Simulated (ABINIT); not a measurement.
Mn2Ge, 3 atoms in the cell. It takes space group F-43m (No. 216, cubic). The conventional cell has a = 5.462 Å, b = 5.462 Å, c = 5.462 Å, α = 90.00°, β = 90.00°, γ = 90.00°. Ge (site symmetry -43m) is surrounded by 4 Mn at 2.37 Å. Around Mn (site symmetry -43m) lie 4 Mn at 2.37 Å. Around Mn (site symmetry -43m) lie 4 Ge at 2.37 Å and 4 Mn at 2.37 Å. The cell comes from a database or a generator and needn't be the stable form of this composition.

| Quantity | Value |
| --- | --- |
| Program | ABINIT 10.8.3 (patched build) |
| Task | single point |
| Functional | PBE |
| Potentials or basis | JTH PAW PBE v2.0 |
| Cutoff | 707 eV |
| k mesh | 8 × 8 × 8 |
| Occupations | fermi-dirac, width 0.05 eV |
| Spin | collinear spin, ferromagnetic start |
| Starting moments | [0.0, 4.0, 4.0] μB |
| Fine-grid cutoff | 1306.15 eV |
| Exchange and correlation inside the PAW spheres | full angular mesh (pawxcdev 0, this build's default; the released program takes 1) |

Potentials or basis: JTH PAW PBE v2.0.

The run is started by

```bash
$ abinit run.abi > log 2>&1
```

Hardware: 1 thread of Arm Neoverse N1, with other jobs on the host.

**Question.** Estimate the wall time of this run.

**Answer.** Run time: 8.3 min on 1 thread of Arm Neoverse N1, with other jobs on the host, peak memory 0.22 GiB. Counts: scf iterations 33, mpi ranks 1, k points 29, bands 29, plane waves 1762.
